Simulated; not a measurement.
**N₂ on a InSb(111) slab cut from the F-43m phase: a line through a two-coordinate scan**

One line of a two-coordinate grid on N₂ on a InSb(111) slab cut from the F-43m phase (4 atoms of substrate and one adsorbate in a 1 × 1 cell): azimuth of the N5-N6 axis from the long diagonal of the hexagonal surface cell is varied, at tilt of the N5-N6 axis from the surface normal = 60°.

Method: DFT PBE, scalar-relativistic, plane waves, PAW.

16 further runs of the same task are left out: 16 set aside as unsound or not needed. Runs told in other sessions of the task aren't counted.

## 1. The starting structure

Symmetry: Cm, No. 8, monoclinic system. Conventional cell: a = 8.126 Å, b = 4.691 Å, c = 22.767 Å, α = 90.00°, β = 90.00°, γ = 90.00°. Sb (site symmetry m) is surrounded by 3 In at 2.87 Å. In (site symmetry m) has 4 Sb at 2.87 to 3.07 Å in its first shell of neighbours. Sb (site symmetry m) is surrounded by 2 N at 2.15 to 2.27 Å. In (site symmetry m) has 2 N at 2.52 Å and 3 Sb at 2.81 Å in its first shell of neighbours. N (site symmetry m) has 1 N at 1.12 Å in its first shell of neighbours.

Coordinates:

```
CELL_PARAMETERS angstrom
4.69133 0.00000 0.00000
-2.34567 4.06281 0.00000
0.00000 0.00000 22.76667
ATOMIC_POSITIONS crystal
Sb 0.00000 0.00000 0.17570
In 0.33333 0.66667 0.21776
Sb 0.33333 0.66667 0.35246
In 0.66667 0.33333 0.38507
N 0.16667 0.83333 0.42592
N 0.28604 0.71396 0.45051
```

This is the geometry of the first run shown, built on a cell relaxed beforehand with the same method.

## 2. What is varied

Atoms count from 1 in the order of the input.

N2 stands on one site of a rigid substrate at a fixed height and bond length while its axis is turned; the height is held at 0.93 Å.

The axes are (1) tilt of the N5-N6 axis from the surface normal: 7 values from 0 to 90 °; (2) azimuth of the N5-N6 axis from the long diagonal of the hexagonal surface cell: 12 values from 0 to 330 °, periodic.

Nothing else is relaxed. Points are written as (first, second).

## 3. Grid point (60°, 0°)

A dipole layer in the vacuum cancels the field that periodic copies would set up if the slab's two faces differ.

File input.yaml:

```yaml
crystal:
  lattice:
    - [4.6913338278, 0.0, 0.0]
    - [-2.3456669139, 4.0628142725, 0.0]
    - [0.0, 0.0, 22.766672927]
  atoms:
    - { symbol: Sb, position: [0.0, 0.0, 0.1756954129] }
    - { symbol: In, position: [0.3333333333, 0.6666666667, 0.217757532] }
    - { symbol: Sb, position: [0.3333333333, 0.6666666667, 0.3524581468] }
    - { symbol: In, position: [0.6666666667, 0.3333333333, 0.3850660549] }
    - { symbol: "N", position: [0.1666666667, -0.1666666667, 0.4259152384] }
    - { symbol: "N", position: [0.2860357034, -0.2860357034, 0.4505125962] }
basis:
  ecutwfc: 420
kpoints:
  mp_grid: { grid: [6, 6, 1] }
hamiltonian:
  xc: pbe
  pseudopotentials: { kind: paw, paw: { folder: soft_1 } }
scf:
  occupations: { method: gaussian, width: 0.1 }
output:
  forces: true
  eigenvalues: true
efield:
  axis: 3
  dipole_correction: true
  ramp_width: 0.04
```

The run is started by

```bash
dft run input.yaml --threads 1 --pin off --max-ram 3072MiB --backend cpu --events-out ev --progress --plain --runs-dir out
```

Standard output, cut to the lines that bear on the results:

```text
Warning: RAYON_NUM_THREADS=1 ignored (pool sized by the plan → 1); use --threads N
[...]
Pseudopotentials: kind: paw
Pseudopotential: Sb, paw, valence charge 15, recommended cutoff 420 eV (normal), <dir>
Pseudopotential: In, paw, valence charge 13, recommended cutoff 420 eV (normal), <dir>
Pseudopotential: N, paw, valence charge 5, recommended cutoff 420 eV (normal), <dir>
Functional definition: PBE
[...]
Crystal: 6 atoms, lattice volume = 433.933 Å³
Basis set: ecut = 420 eV, 8459 PW (Γ), exchange–correlation on 64×64×320 points (8 copies of the dense FFT grid, shifted against one another)
Bands: 40, of which v1, the nominal top of the filled ones, is band 33 counted from 1 (32 counted from 0)
Symmetry: 2 space group operations
Space group: Cm (ITA 8), of the structure as read, at distance tolerance 7.6e-5 Å
k-points: 13 of 36 (time reversal used)
[...]
SCF iter   1: F=—  HF=-24929.926301 eV  |F-HF|=—  |Δ(HF+E_count)|=         —  Δρ=4.17e-2  dr2=1.28e1  ethr=3.10e-3  p=0.000 e·Å  D=1.08e-6 V/Å  ΔV_dip=-0.00 eV  dr2_dipole=7.22e-1  V_vac-E_F(+/−)=5.56/5.56 eV  ⟨swp⟩=7.8  Hψ=2424  notcnv=0
[...]
SCF iter  10: F=-24928.124658 eV  HF=-24928.124658 eV  |F-HF|=5.54e-8  |Δ(HF+E_count)|=   2.44e-7  Δρ=1.79e-6  dr2=1.06e-8  ethr=1.52e-10  p=0.097 e·Å  D=4.06e-2 V/Å  ΔV_dip=-0.92 eV  dr2_dipole=4.45e-11  V_vac-E_F(+/−)=3.86/4.78 eV  ⟨swp⟩=15.3  Hψ=2635  notcnv=0
[...]
SCF converged after 10 iterations
Free energy (F): -24928.124658 eV
[...]
E sigma→0 (E₀):  -24928.122140 eV
Entropy (-TS):   -0.005037 eV (-0.840 meV/atom)
Fermi energy:    -0.079721 eV
Dipole field:    D = 0.040596 V/Å  (p = 0.097353 e·Å, saw-weighted, corrected)
Work function:   Φ+ = 3.8557 eV   Φ− = 4.7799 eV
Levels:          The Fermi level and band energies are counted from a zero that moves with the ramp; work functions are not
[...]
--- Forces (eV/Å), atoms counted from 1 ---
  atom   1  Sb     0.05559897    -0.03210008     0.32467525
  atom   2  In     0.02212645    -0.01277471    -0.42127392
  atom   3  Sb     1.26375040    -0.72962663    -4.84610503
  atom   4  In     0.06982153    -0.04031148    -0.88585645
  atom   5  N     -5.54091521     3.19904889     0.53636841
  atom   6  N      4.12961358    -2.38423351     5.29215486
[...]
--- Band table (eV; the first three rows and the last of 13) ---
[...]
```

It took 21 s on 1 thread of Intel Xeon Platinum 8259CL at 2.50GHz (Skylake/Cascade Lake), shared host; peak memory 0.6 GiB.

This gives work function 3.86 eV (top face), 4.78 eV (bottom face); gap on the mesh 0.19 eV, too small against the smearing to count; dipole along +c 0.097 e·Å per cell.

## 4. The run at (60°, 30°)

input.yaml: that of step 3 with these lines changed.

```diff
@@ -11,3 +11,3 @@
     - { symbol: "N", position: [0.1666666667, -0.1666666667, 0.4259152384] }
-    - { symbol: "N", position: [0.2860357034, -0.2860357034, 0.4505125962] }
+    - { symbol: "N", position: [0.3734199031, -0.1666666667, 0.4505125962] }
 basis:
```

The run is started by

```bash
dft run input.yaml --threads 1 --pin off --max-ram 3072MiB --backend cpu --events-out ev --progress --plain --runs-dir out
```

Standard output, cut to the lines that bear on the results:

```text
Warning: RAYON_NUM_THREADS=1 ignored (pool sized by the plan → 1); use --threads N
[...]
[... 5 set-up lines as earlier in the session ...]
[...]
Crystal: 6 atoms, lattice volume = 433.933 Å³
Basis set: ecut = 420 eV, 8459 PW (Γ), exchange–correlation on 64×64×320 points (8 copies of the dense FFT grid, shifted against one another)
Bands: 40, of which v1, the nominal top of the filled ones, is band 33 counted from 1 (32 counted from 0)
Symmetry: 1 space group operations
Space group: P1 (ITA 1), of the structure as read, at distance tolerance 7.6e-5 Å
k-points: 20 of 36 (time reversal used)
[...]
SCF converged after 10 iterations
Free energy (F): -24928.249771 eV
[...]
E sigma→0 (E₀):  -24928.241652 eV
Entropy (-TS):   -0.016239 eV (-2.706 meV/atom)
Fermi energy:    -0.073626 eV
Dipole field:    D = 0.040524 V/Å  (p = 0.097178 e·Å, saw-weighted, corrected)
Work function:   Φ+ = 3.8569 eV   Φ− = 4.7795 eV
Levels:          The Fermi level and band energies are counted from a zero that moves with the ramp; work functions are not
[...]
--- Forces (eV/Å), atoms counted from 1 ---
  atom   1  Sb    -0.01049395     0.00026516     0.31094380
  atom   2  In     0.05736259    -0.07106121    -0.28418768
  atom   3  Sb     1.68606797    -0.63906397    -4.97207387
  atom   4  In     0.38503783     0.38237849    -0.68422754
  atom   5  N     -6.76143246    -0.15954438     0.36756588
  atom   6  N      4.64346718     0.48700752     5.26197538
[...]
--- Band table (eV; the first three rows and the last of 20) ---
[...]
```

It took 28 s on 1 thread of Intel Xeon Platinum 8259CL at 2.50GHz (Skylake/Cascade Lake), shared host; peak memory 0.7 GiB.

From the log: work function 3.86 eV (top face), 4.78 eV (bottom face); dipole along +c 0.097 e·Å per cell.

## 5. Point (60°, 90°)

input.yaml: that of step 4 with these lines changed.

```diff
@@ -11,3 +11,3 @@
     - { symbol: "N", position: [0.1666666667, -0.1666666667, 0.4259152384] }
-    - { symbol: "N", position: [0.3734199031, -0.1666666667, 0.4505125962] }
+    - { symbol: "N", position: [0.3734199031, 0.0400865698, 0.4505125962] }
 basis:
```

The run is started by

```bash
dft run input.yaml --threads 1 --pin off --max-ram 3072MiB --backend cpu --events-out ev --progress --plain --runs-dir out
```

Standard output, cut to the lines that bear on the results:

```text
Warning: RAYON_NUM_THREADS=1 ignored (pool sized by the plan → 1); use --threads N
[...]
[... 5 set-up lines as earlier in the session ...]
[...]
Crystal: 6 atoms, lattice volume = 433.933 Å³
Basis set: ecut = 420 eV, 8459 PW (Γ), exchange–correlation on 64×64×320 points (8 copies of the dense FFT grid, shifted against one another)
Bands: 40, of which v1, the nominal top of the filled ones, is band 33 counted from 1 (32 counted from 0)
[... 2 set-up lines as earlier in the session ...]
k-points: 20 of 36 (time reversal used)
[...]
SCF converged after 11 iterations
Free energy (F): -24928.675470 eV
[...]
E sigma→0 (E₀):  -24928.664336 eV
Entropy (-TS):   -0.022268 eV (-3.711 meV/atom)
Fermi energy:    -0.356928 eV
Dipole field:    D = 0.033202 V/Å  (p = 0.079621 e·Å, saw-weighted, corrected)
Work function:   Φ+ = 4.2554 eV   Φ− = 5.0113 eV
Levels:          The Fermi level and band energies are counted from a zero that moves with the ramp; work functions are not
[...]
--- Forces (eV/Å), atoms counted from 1 ---
  atom   1  Sb    -0.04428933    -0.01454646     0.13993538
  atom   2  In     0.02854872    -0.08993018     0.06076249
  atom   3  Sb     1.44651351    -1.29090965    -3.71383637
  atom   4  In     1.34808156     2.15978015    -2.45090305
  atom   5  N     -3.69639938    -4.77632997    -0.59528778
  atom   6  N      0.91759586     4.01184029     6.55935310
[...]
--- Band table (eV; the first three rows and the last of 20) ---
[...]
```

It took 29 s on 1 thread of Intel Xeon Platinum 8259CL at 2.50GHz (Skylake/Cascade Lake), shared host; peak memory 0.69 GiB.

Read from this run: work function 4.26 eV (top face), 5.01 eV (bottom face); dipole along +c 0.080 e·Å per cell.

## 6. Grid point (60°, 150°)

input.yaml: that of step 5 with these lines changed.

```diff
@@ -11,3 +11,3 @@
     - { symbol: "N", position: [0.1666666667, -0.1666666667, 0.4259152384] }
-    - { symbol: "N", position: [0.3734199031, 0.0400865698, 0.4505125962] }
+    - { symbol: "N", position: [0.1666666667, 0.0400865698, 0.4505125962] }
 basis:
```

The run is started by

```bash
dft run input.yaml --threads 1 --pin off --max-ram 3072MiB --backend cpu --events-out ev --progress --plain --runs-dir out
```

Standard output, cut to the lines that bear on the results:

```text
Warning: RAYON_NUM_THREADS=1 ignored (pool sized by the plan → 1); use --threads N
[...]
[... 5 set-up lines as earlier in the session ...]
[...]
Crystal: 6 atoms, lattice volume = 433.933 Å³
Basis set: ecut = 420 eV, 8459 PW (Γ), exchange–correlation on 64×64×320 points (8 copies of the dense FFT grid, shifted against one another)
Bands: 40, of which v1, the nominal top of the filled ones, is band 33 counted from 1 (32 counted from 0)
[... 2 set-up lines as earlier in the session ...]
k-points: 20 of 36 (time reversal used)
[...]
SCF converged after 10 iterations
Free energy (F): -24929.225519 eV
[...]
E sigma→0 (E₀):  -24929.217540 eV
Entropy (-TS):   -0.015957 eV (-2.660 meV/atom)
Fermi energy:    -0.210898 eV
Dipole field:    D = 0.043961 V/Å  (p = 0.105422 e·Å, saw-weighted, corrected)
Work function:   Φ+ = 3.9648 eV   Φ− = 4.9657 eV
Levels:          The Fermi level and band energies are counted from a zero that moves with the ramp; work functions are not
[...]
--- Forces (eV/Å), atoms counted from 1 ---
  atom   1  Sb     0.03075740     0.02354532     0.20163054
  atom   2  In     0.06116671    -0.03444198    -0.07431835
  atom   3  Sb     1.27489732    -0.31973894    -3.21409803
  atom   4  In     0.53865515     0.48145608    -0.66328350
  atom   5  N     -0.20283536    -3.55395735     1.49655775
  atom   6  N     -1.70264706     3.40314607     2.25351959
[...]
--- Band table (eV; the first three rows and the last of 20) ---
[...]
```

Run time: 27 s. Hardware: 1 thread of Intel Xeon Platinum 8259CL at 2.50GHz (Skylake/Cascade Lake), shared host; peak memory 0.7 GiB.

This gives work function 3.96 eV (top face), 4.97 eV (bottom face); dipole along +c 0.105 e·Å per cell.

## 7. Point (60°, 180°)

input.yaml: that of step 6 with these lines changed.

```diff
@@ -11,3 +11,3 @@
     - { symbol: "N", position: [0.1666666667, -0.1666666667, 0.4259152384] }
-    - { symbol: "N", position: [0.1666666667, 0.0400865698, 0.4505125962] }
+    - { symbol: "N", position: [0.0472976299, -0.0472976299, 0.4505125962] }
 basis:
```

The run is started by

```bash
dft run input.yaml --threads 1 --pin off --max-ram 3072MiB --backend cpu --events-out ev --progress --plain --runs-dir out
```

Standard output, cut to the lines that bear on the results:

```text
Warning: RAYON_NUM_THREADS=1 ignored (pool sized by the plan → 1); use --threads N
[...]
[... 5 set-up lines as earlier in the session ...]
[...]
Crystal: 6 atoms, lattice volume = 433.933 Å³
Basis set: ecut = 420 eV, 8459 PW (Γ), exchange–correlation on 64×64×320 points (8 copies of the dense FFT grid, shifted against one another)
Bands: 40, of which v1, the nominal top of the filled ones, is band 33 counted from 1 (32 counted from 0)
[... 2 set-up lines as earlier in the session ...]
k-points: 13 of 36 (time reversal used)
[...]
SCF converged after 10 iterations
Free energy (F): -24929.175119 eV
[...]
E sigma→0 (E₀):  -24929.169322 eV
Entropy (-TS):   -0.011593 eV (-1.932 meV/atom)
Fermi energy:    0.074896 eV
Dipole field:    D = 0.056580 V/Å  (p = 0.135683 e·Å, saw-weighted, corrected)
Work function:   Φ+ = 3.5237 eV   Φ− = 4.8118 eV
Levels:          The Fermi level and band energies are counted from a zero that moves with the ramp; work functions are not
[...]
--- Forces (eV/Å), atoms counted from 1 ---
  atom   1  Sb     0.01856005    -0.01071565     0.30467466
  atom   2  In     0.05793532    -0.03344897    -0.17360281
  atom   3  Sb     0.95294617    -0.55018373    -3.42504087
  atom   4  In     0.44413480    -0.25642135    -0.71522329
  atom   5  N      1.22488897    -0.70718998     2.19743290
  atom   6  N     -2.69846804     1.55796125     1.81177841
[...]
--- Band table (eV; the first three rows and the last of 13) ---
[...]
```

Run time: 18 s. Hardware: 1 thread of Intel Xeon Platinum 8259CL at 2.50GHz (Skylake/Cascade Lake), shared host; peak memory 0.63 GiB.

Read from this run: work function 3.52 eV (top face), 4.81 eV (bottom face); gap on the mesh 0.06 eV, too small against the smearing to count; dipole along +c 0.136 e·Å per cell.

## 8. The line in numbers

```
azimuth of the N5-N6 axis from the long diagonal of the hexagonal surface cell (°)  step  energy (eV)  slope (eV per °)  band gap on the k-mesh (eV)  dipole moment (e·Å)
                                                                                 0     3         1.12             0.000                        0.189                0.097
                                                                                30     4         1.00            −0.008                        0.000                0.097
                                                                                60     –         0.82            −0.002                        0.000                0.088
                                                                                90     5         0.57            −0.021                        0.000                0.080
                                                                               120     –         0.00            −0.009                        0.000                0.069
                                                                               150     6        0.019             0.004                        0.000                0.105
                                                                               180     7         0.07             0.000                        0.058                0.136
                                                                               210     –        0.019            −0.004                        0.000                0.105
                                                                               240     –         0.00             0.009                        0.000                0.069
                                                                               270     –         0.57             0.021                        0.000                0.080
                                                                               300     –         0.82             0.002                        0.000                0.088
                                                                               330     –         1.00             0.008                        0.000                0.097
```

Energies count from the lowest point of the line. Rows without a step come from runs not printed here or follow by symmetry. Slopes come from the forces (and the stress, where the cell changes), not from differences of energies.

The lowest point computed on the line is at 120°. The line crosses 2 dips, all of one depth. A fit to energies and slopes at the lowest point and its two neighbours puts the minimum at 130.9°, with a curvature of about 0.00062 eV per °². The highest point computed, at 0°, lies 1.12 eV above the lowest. The gap on the mesh reads zero on part of the line; semilocal functionals close small gaps early. This is one cut through a surface in two coordinates; the map's lowest point lies off it. The gap on the mesh closes on part of the grid. These runs have no spin-orbit coupling; with Sb it would split and shift bands.
